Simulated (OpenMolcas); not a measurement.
# Au⁶⁺ among point charges: CASSCF and CASPT2 levels and susceptibility

How does a field of 6 point charges split the states of Au⁶⁺, and what χT follows?

Method: state-averaged CASSCF and CASPT2, spin-orbit coupling by RASSI with atomic mean-field integrals. Code: OpenMolcas 26.06.

## Step 1: The system

* Species: Au⁶⁺ (gold, Z = 79, 73 electrons)
* Basis: ANO-RCC-VDZP [7s6p4d2f], 59 functions
* Scalar Hamiltonian: DKH2, point nucleus
* Inactive shells: 1s 2s 2p 3s 3p 3d 4s 4p 4d 4f 5s 5p
* Active space: 5 electrons in 5 orbitals (5d)
* Some configurations of this space: 5d⁵
* Orbitals: optimised for each spin and parity, averaged over all roots

The outer shells:

5d5
```
5d [↑ ][↑ ][↑ ][↑ ][↑ ]
```

The ion sits among 6 point charges of -1.5 e arranged as a trigonal antiprism (D3d), 2.04 Å from the ion, with a polar angle of 60.8° against the regular 54.74°.

The work runs as a chain of OpenMolcas steps in one folder; each step below is one input file. Labels, J, g values, rates, χT and fits are worked out afterwards by a script from the matrices that RASSI stores. The input lists half of the charges; inversion (Group=XYZ) makes the rest.

## Step 2: GATEWAY and SEWARD: basis and integrals

a.inp reads:

```
&GATEWAY
Coord
1

Au 0.0 0.0 0.0
Basis=ANO-RCC-VDZP
Group=XYZ
NoMove
AngMom=0.0 0.0 0.0
AMFI
XField
3 Angstrom 0
0.000000 1.780005 0.996585 -1.500000
1.541530 -0.890003 0.996585 -1.500000
1.541530 0.890003 -0.996585 -1.500000
&SEWARD
```

Standard output:

```text
Basis set label: AU.ANO-RCC...7S6P4D2F.

      Electronic valence basis set:
      ------------------
      Associated Effective Charge  79.000000 au
      Associated Actual Charge     79.000000 au
      Nuclear Model: Point charge

      Shell  nPrim  nBasis  Cartesian Spherical Contaminant
         s      24       7        X
         p      21       6        X
         d      15       4                 X
         f      11       2                 X
                  Relativistic Douglas-Kroll-Hess integrals:
                    - DKH order of Hamiltonian: 2
                    - DKH order of Properties : 0
                  Atomic mean-field integrals
```

## Step 3: CASSCF: sextets of even parity, 1 root

a.inp reads:

```
&RASSCF
FileOrb=start.orb
Symmetry=1
Spin=6
nActEl=5 0 0
Inactive=15 19
Ras2=5 0
CIRoot=1 1 1
SDav=1
CIMx=300
Iter=120 100
PrWF=0.3
OrbListing=Nothing
MaxOrb=0
>>> COPY $Project.JobIph JOB001
```

start.orb holds the contracted functions of the basis, ordered by shell, or the orbitals of the step before.

Standard output:

```text
Wave function specifications:
      -----------------------------

      Number of closed shell electrons          68
      Number of electrons in active shells       5
      Max number of holes in RAS1 space          0
      Max nr of electrons in RAS3 space          0
      Number of inactive orbitals               34
      Number of active orbitals                  5
      Number of secondary orbitals              20
      Spin quantum number                      2.5
      State symmetry                             1
Orbital specifications:
      -----------------------

      Symmetry species                           1   2
                                                ag  au
      Frozen orbitals                            0   0
      Inactive orbitals                         15  19
      Active orbitals                            5   0
      RAS1 orbitals                              0   0
      RAS2 orbitals                              5   0
      RAS3 orbitals                              0   0
      Secondary orbitals                         7  13
      Deleted orbitals                           0   0
      Number of basis functions                 27  32
      Number of CSFs                             1
      Number of root(s) required                 1
      Iter CI   SX   CI       RASSCF       Energy    max ROT     max BLB   max BLB  Level Ln srch  Step   QN
          iter iter root      energy       change     param      element    value   shift minimum  type update
 Nr of preliminary CI iterations:   1
      Total energies have been shifted. Add               -18000.00 au
        1   1    7    1  -997.95637811    0.00E+00   2.28E-01*  16  23 1  6.38E-01*  0.00   0.00    SX    NO
        2   1    7    1  -998.92371665   -9.67E-01*  3.82E-02   13  29 2 -1.28E-01*  0.00   0.00    SX    NO
        3   1    6    1  -998.95207538   -2.84E-02*  1.08E-03    9  25 2  1.24E-02*  0.00   0.00    SX    NO
        4   1    5    1  -998.95215807   -8.27E-05*  2.31E-04   19  25 2  1.81E-03*  0.00   0.00    SX    NO
        5   1    5    1  -998.95216012   -2.04E-06*  8.25E-05   13  29 2  3.69E-04*  0.00   0.80    QN   YES
        6   1    3    1  -998.95216029   -1.77E-07* -2.28E-06   19  22 2 -1.70E-05   0.00   1.01    QN   YES
        7   1    2    1  -998.95216029   -1.71E-10   2.68E-07   19  22 2 -1.89E-06   0.00   1.13    QN   YES
      Convergence after  7 iterations
        8   1    2    1  -998.95216029   -5.46E-11   2.68E-07   18  24 2 -3.81E-08   0.00   1.13    QN   YES
      Natural orbitals and occupation numbers for root  1
      sym 1:   1.000000   1.000000   1.000000   1.000000   1.000000
::    RASSCF root number  1 Total energy: -18998.95216029
```

## Step 4: CASSCF: quartets of even parity, 24 roots

a.inp reads:

```
&RASSCF
FileOrb=start.orb
Symmetry=1
Spin=4
nActEl=5 0 0
Inactive=15 19
Ras2=5 0
CIRoot=24 24 1
SDav=24
CIMx=300
Iter=120 100
PrWF=0.3
OrbListing=Nothing
MaxOrb=0
>>> COPY $Project.JobIph JOB002
```

Standard output, cut to the lines that bear on the results:

```text
[...]
      Number of active orbitals                  5
[...]
      Spin quantum number                      1.5
[...]
      Active orbitals                            5   0
[...]
      Number of CSFs                            24
      Number of root(s) required                24
[...]
      Convergence after  7 iterations
[...]
      Natural orbitals and occupation numbers for root  1
      sym 1:   1.145201   1.616610   1.007186   0.854799   0.376205
      Natural orbitals and occupation numbers for root  2
      sym 1:   1.160516   0.838622   1.616736   0.384072   1.000055
      Natural orbitals and occupation numbers for root  3
      sym 1:   0.615707   1.000000   1.384293   1.384289   0.615712
::    RASSCF root number  1 Total energy: -18998.81591223
::    RASSCF root number  2 Total energy: -18998.81591222
::    RASSCF root number  3 Total energy: -18998.81543303
[...]
::    RASSCF root number 21 Total energy: -18998.70688795
::    RASSCF root number 22 Total energy: -18998.70432612
::    RASSCF root number 23 Total energy: -18998.69878055
::    RASSCF root number 24 Total energy: -18998.69878053
```

## Step 5: CASSCF: doublets of even parity, 75 roots

a.inp reads:

```
&RASSCF
FileOrb=start.orb
Symmetry=1
Spin=2
nActEl=5 0 0
Inactive=15 19
Ras2=5 0
CIRoot=75 75 1
SDav=75
CIMx=300
Iter=120 100
PrWF=0.3
OrbListing=Nothing
MaxOrb=0
>>> COPY $Project.JobIph JOB003
```

Standard output, cut to the lines that bear on the results:

```text
[...]
      Number of active orbitals                  5
[...]
      Spin quantum number                      0.5
[...]
      Active orbitals                            5   0
[...]
      Number of CSFs                            75
      Number of root(s) required                75
[...]
      Convergence after  6 iterations
[...]
      Natural orbitals and occupation numbers for root  1
      sym 1:   0.325265   1.013682   1.667893   1.667894   0.325265
      Natural orbitals and occupation numbers for root  2
      sym 1:   0.363267   1.643577   1.606775   1.046178   0.340202
      Natural orbitals and occupation numbers for root  3
      sym 1:   0.370274   1.044589   1.634529   1.616736   0.333873
::    RASSCF root number  1 Total energy: -18998.75511726
::    RASSCF root number  2 Total energy: -18998.75449562
::    RASSCF root number  3 Total energy: -18998.75449561
[...]
::    RASSCF root number 27 Total energy: -18998.70110528
::    RASSCF root number 28 Total energy: -18998.70110525
::    RASSCF root number 29 Total energy: -18998.69940762
::    RASSCF root number 30 Total energy: -18998.69940760
```

## Step 6: RASSI: spin-orbit coupling between the states

a.inp reads:

```
&RASSI
NrOfJobIphs=3 1 24 75
1
1 2 3 4 5 6 7 8 9 10 11 12 13 14 15 16 17 18 19 20 21 22 23 24
1 2 3 4 5 6 7 8 9 10 11 12 13 14 15 16 17 18 19 20 21 22 23 24 25 26 27
28 29 30 31 32 33 34 35 36 37 38 39 40 41 42 43 44 45 46 47 48 49 50 51
52 53 54 55 56 57 58 59 60 61 62 63 64 65 66 67 68 69 70 71 72 73 74 75
IphNames
JOB001
JOB002
JOB003
EJob
SpinOrbit
DIPRint=1.0
SOCoupling=1000.0
Subsets=2
Property=9
'ANGMOM' 1 'ANGMOM' 2 'ANGMOM' 3 'MLTPL  1' 1 'MLTPL  1' 2 'MLTPL  1' 3
'AMFI' 1 'AMFI' 2 'AMFI' 3
SOProperty=3
'ANGMOM' 1 'ANGMOM' 2 'ANGMOM' 3
```

Standard output:

```text
SPIN-FREE ENERGIES:
  (Shifted by EMIN (a.u.) =     -18998.9521602948)

 SF State       Relative EMIN(au)   Rel lowest level(eV)    D:o, cm**(-1)      L_eff

     1             0.0000000000        0.0000000000              0.0000         0.0
     2             0.1362480665        3.7074987622          29902.9942         3.6
     3             0.1362480759        3.7074990180          29902.9962         3.6
     4             0.1367272603        3.7205382901          30008.1650         3.6
     5             0.1431154512        3.8943698210          31410.2109         4.0
     6             0.1431154626        3.8943701313          31410.2134         4.0
     7             0.1433795981        3.9015576238          31468.1844         4.0
     8             0.1452857995        3.9534280057          31886.5473         4.0
     9             0.1452858011        3.9534280491          31886.5476         4.0
    10             0.1460774859        3.9749708894          32060.3024         4.0
    11             0.1673188616        4.5529781690          36722.2455         2.1
    12             0.1673188690        4.5529783696          36722.2471         2.1
    13             0.1733978071        4.7183947034          38056.4198         2.2
    14             0.1733978136        4.7183948807          38056.4212         2.2
    15             0.1756986639        4.7810042069          38561.3995         2.1
    16             0.1787519480        4.8640882996          39231.5179         1.8
    17             0.1887788289        5.1369336276          41432.1639         1.8
    18             0.1887788549        5.1369343353          41432.1696         1.8
    26             0.1970430298        5.3618139921          43245.9463         5.5
    27             0.1976646797        5.3787299478          43382.3827         5.5
    28             0.1976646893        5.3787302083          43382.3848         5.5
    29             0.2025781543        5.5124324018          44460.7657         5.7
    30             0.2030911409        5.5263914781          44573.3533         5.8
    31             0.2030911505        5.5263917383          44573.3554         5.8
    32             0.2051451587        5.5822841509          45024.1581         5.8
    33             0.2052022082        5.5838365464          45036.6790         5.8
    34             0.2052022115        5.5838366354          45036.6797         5.8
    35             0.2070351610        5.6337137321          45438.9656         5.8
    36             0.2076265119        5.6498052098          45568.7522         6.0
    37             0.2076265152        5.6498052989          45568.7529         6.0
    38             0.2091740224        5.6919151158          45908.3915         6.0
    39             0.2255468441        6.1374422901          49501.8105         3.5
    40             0.2263643479        6.1596877025          49681.2318         3.5
    41             0.2263643580        6.1596879785          49681.2340         3.5
    42             0.2317608315        6.3065335019          50865.6231         2.9
    43             0.2317608334        6.3065335537          50865.6235         2.9
    44             0.2375144485        6.4630973961          52128.3960         3.7
    19             0.2416938939        6.5768258999          53045.6783         3.0
    45             0.2425045983        6.5988862898          53223.6073         3.4
    46             0.2425046021        6.5988863944          53223.6082         3.4
Eigenvalues of complex Hamiltonian:
   -----------------------------------
  (Shifted by EMIN (a.u.) =     -18998.9521602948)

 SO State       Relative EMIN(au)   Rel lowest level(eV)    D:o, cm**(-1)     J-value

     1            -0.0357704655        0.0000000000              0.0000         2.4
     2            -0.0357704655        0.0000000000              0.0000         2.4
     3            -0.0346692503        0.0299655926            241.6888         2.1
     4            -0.0346692503        0.0299655926            241.6888         2.1
     5            -0.0335162772        0.0613395889            494.7371         1.2
     6            -0.0335162772        0.0613395889            494.7371         1.2
     7             0.0532580963        2.4225905820          19539.5108         2.4
     8             0.0532580963        2.4225905820          19539.5108         2.4
     9             0.0653694397        2.7521570262          22197.6434         2.2
    10             0.0653694397        2.7521570262          22197.6434         2.2
    11             0.0734616070        2.9723561161          23973.6689         1.4
    12             0.0734616070        2.9723561161          23973.6689         1.4
    13             0.0942825841        3.5389237661          28543.3451         3.0
    14             0.0942825841        3.5389237661          28543.3451         3.0
    15             0.0984023934        3.6510294889          29447.5388         3.3
    16             0.0984023934        3.6510294889          29447.5388         3.3
    17             0.1021732594        3.7536399791          30275.1482         3.3
    18             0.1021732594        3.7536399791          30275.1482         3.3
    19             0.1032042719        3.7816952583          30501.4293         3.1
    20             0.1032042719        3.7816952583          30501.4293         3.1
    21             0.1063909307        3.8684086613          31200.8200         3.2
    22             0.1063909307        3.8684086613          31200.8200         3.2
    23             0.1074720946        3.8978286309          31438.1081         2.6
    24             0.1074720946        3.8978286309          31438.1081         2.6
    25             0.1099591888        3.9655059108          31983.9622         4.0
    26             0.1099591888        3.9655059108          31983.9622         4.0
    27             0.1111219066        3.9971450734          32239.1492         4.0
    28             0.1111219066        3.9971450734          32239.1492         4.0
    29             0.1124941108        4.0344846520          32540.3132         3.8
    30             0.1124941108        4.0344846520          32540.3132         3.8
    31             0.1134881154        4.0615328956          32758.4720         4.1
    32             0.1134881154        4.0615328956          32758.4720         4.1
    33             0.1147303459        4.0953357103          33031.1101         2.8
    34             0.1147303459        4.0953357103          33031.1101         2.8
    35             0.1147595566        4.0961305744          33037.5211         3.7
    36             0.1147595566        4.0961305744          33037.5211         3.7
    37             0.1173680405        4.1671110368          33610.0172         4.3
    38             0.1173680405        4.1671110368          33610.0172         4.3
    39             0.1203770767        4.2489910838          34270.4243         2.9
    40             0.1203770767        4.2489910838          34270.4243         2.9
    41             0.1208607702        4.2621530525          34376.5827         3.7
Weights of the five most important spin-orbit-free states for each spin-orbit state.

 SO State  Total energy (au)           Spin-free states, spin, and weights
 -------------------------------------------------------------------------------------------------------
    1        -0.035770       1 2.5  0.7670   16 1.5  0.0745    4 1.5  0.0276   11 1.5  0.0275   12 1.5  0.0275
    2        -0.035770       1 2.5  0.7670   16 1.5  0.0745    4 1.5  0.0276   11 1.5  0.0275   12 1.5  0.0275
    3        -0.034669       1 2.5  0.7871   16 1.5  0.0521   12 1.5  0.0228   11 1.5  0.0228    4 1.5  0.0180
    4        -0.034669       1 2.5  0.7871   16 1.5  0.0521   12 1.5  0.0228   11 1.5  0.0228    4 1.5  0.0180
    5        -0.033516       1 2.5  0.8033   17 1.5  0.0418   18 1.5  0.0418   12 1.5  0.0212   11 1.5  0.0212
    6        -0.033516       1 2.5  0.8033   17 1.5  0.0418   18 1.5  0.0418   12 1.5  0.0212   11 1.5  0.0212
    7         0.053258       1 2.5  0.1101    2 1.5  0.0708    3 1.5  0.0708   39 0.5  0.0610   40 0.5  0.0576
    8         0.053258       1 2.5  0.1101    2 1.5  0.0708    3 1.5  0.0708   39 0.5  0.0610   40 0.5  0.0576
    9         0.065369       4 1.5  0.1069    1 2.5  0.0854    7 1.5  0.0777   43 0.5  0.0577   42 0.5  0.0577
   10         0.065369       4 1.5  0.1069    1 2.5  0.0854    7 1.5  0.0777   43 0.5  0.0577   42 0.5  0.0577
   11         0.073462       1 2.5  0.0665    9 1.5  0.0520    8 1.5  0.0520   44 0.5  0.0483    5 1.5  0.0483
   12         0.073462       1 2.5  0.0665    9 1.5  0.0520    8 1.5  0.0520   44 0.5  0.0483    5 1.5  0.0483
```

These steps took 30 s in all on 1 thread, shared host.

Spin-free states, with their symmetry labels:

```
state  degeneracy  E (cm-1)  free-ion L (%)
  6A1           1         0         S (100)
   4E           2     29903          G (79)
  4A2           1     30008          G (81)
   4E           2     31410          G (96)
  4A1           1     31468          G (97)
   4E           2     31887          G (98)
  4A1           1     32060         G (100)
   4E           2     36722          D (46)
   4E           2     38056          D (89)
  4A1           1     38561          D (96)
  4A2           1     39232          P (82)
   4E           2     41432          D (51)
  2A1           1     43246          I (73)
   2E           2     43382          I (73)
  2A2           1     44461          I (85)
   2E           2     44573          I (87)
  2A2           1     45024          I (90)
   2E           2     45037          I (90)
  2A1           1     45439          I (93)
   2E           2     45569          I (97)
  2A1           1     45908          I (99)
  2A1           1     49502          D (49)
   2E           2     49681          D (51)
   2E           2     50866          D (68)
```

With spin-orbit coupling:

| E (cm-1) | Degeneracy | Label | 2S+1 | g |
| --- | --- | --- | --- | --- |
| 0.0 | 2 | E1/2 | 6 | 1.59 5.51 5.51 |
| 241.7 | 2 | E3/2 | 6 | 0.00 0.00 5.70 |
| 494.7 | 2 | E1/2 | 6 | 0.15 0.15 9.24 |
| 19540 | 2 | E1/2 | 4 | 0.20 3.00 3.00 |
| 22198 | 2 | E3/2 | 4 | 0.00 0.00 2.70 |
| 23974 | 2 | E1/2 | 4 | 0.06 0.06 4.30 |
| 28543 | 2 | E1/2 | 4 | 1.10 3.83 3.83 |
| 29448 | 2 | E3/2 | 4 | 0.00 0.00 2.84 |
| 30275 | 2 | E1/2 | 4 | 2.95 3.31 3.31 |
| 30501 | 2 | E1/2 | 4 | 1.63 1.63 3.47 |
| 31201 | 2 | E3/2 | 4 | 0.00 0.00 6.46 |
| 31438 | 2 | E1/2 | 4 | 0.30 0.30 3.87 |
| 31984 | 2 | E1/2 | 4 | 1.94 1.94 2.70 |
| 32239 | 2 | E3/2 | 4 | 0.00 0.00 4.52 |
| 32540 | 2 | E1/2 | 4 | 1.02 1.02 1.92 |
| 32758 | 2 | E1/2 | 4 | 2.36 3.98 3.98 |
| 33031 | 2 | E1/2 | 4 | 1.12 1.12 9.41 |
| 33038 | 2 | E3/2 | 4 | 0.00 0.00 2.86 |
| 33610 | 2 | E1/2 | 4 | 2.08 3.08 3.08 |
| 34270 | 2 | E1/2 | 4 | 0.46 0.46 3.40 |
| 34377 | 2 | E3/2 | 4 | 0.00 0.00 5.01 |
| 34926 | 2 | E1/2 | 4 | 1.01 2.82 2.82 |
| 35456 | 2 | E1/2 | 4 | 1.85 1.85 4.22 |
| 35771 | 2 | E3/2 | 4 | 0.00 0.00 1.75 |

The table of states holds 24 of 67 computed; the rest, higher up, is left out. Principal g values are given for doublets only; a zero marks a field direction without first-order Zeeman splitting.

Powder χT (cm³ K/mol): 2.00 at 2 K, 2.03 at 5 K, 2.09 at 10 K, 2.19 at 20 K, 2.51 at 50 K, 2.97 at 100 K, 3.28 at 150 K, 3.48 at 200 K, 3.60 at 250 K, 3.69 at 300 K.

(Part 1 of 2 ends here.)
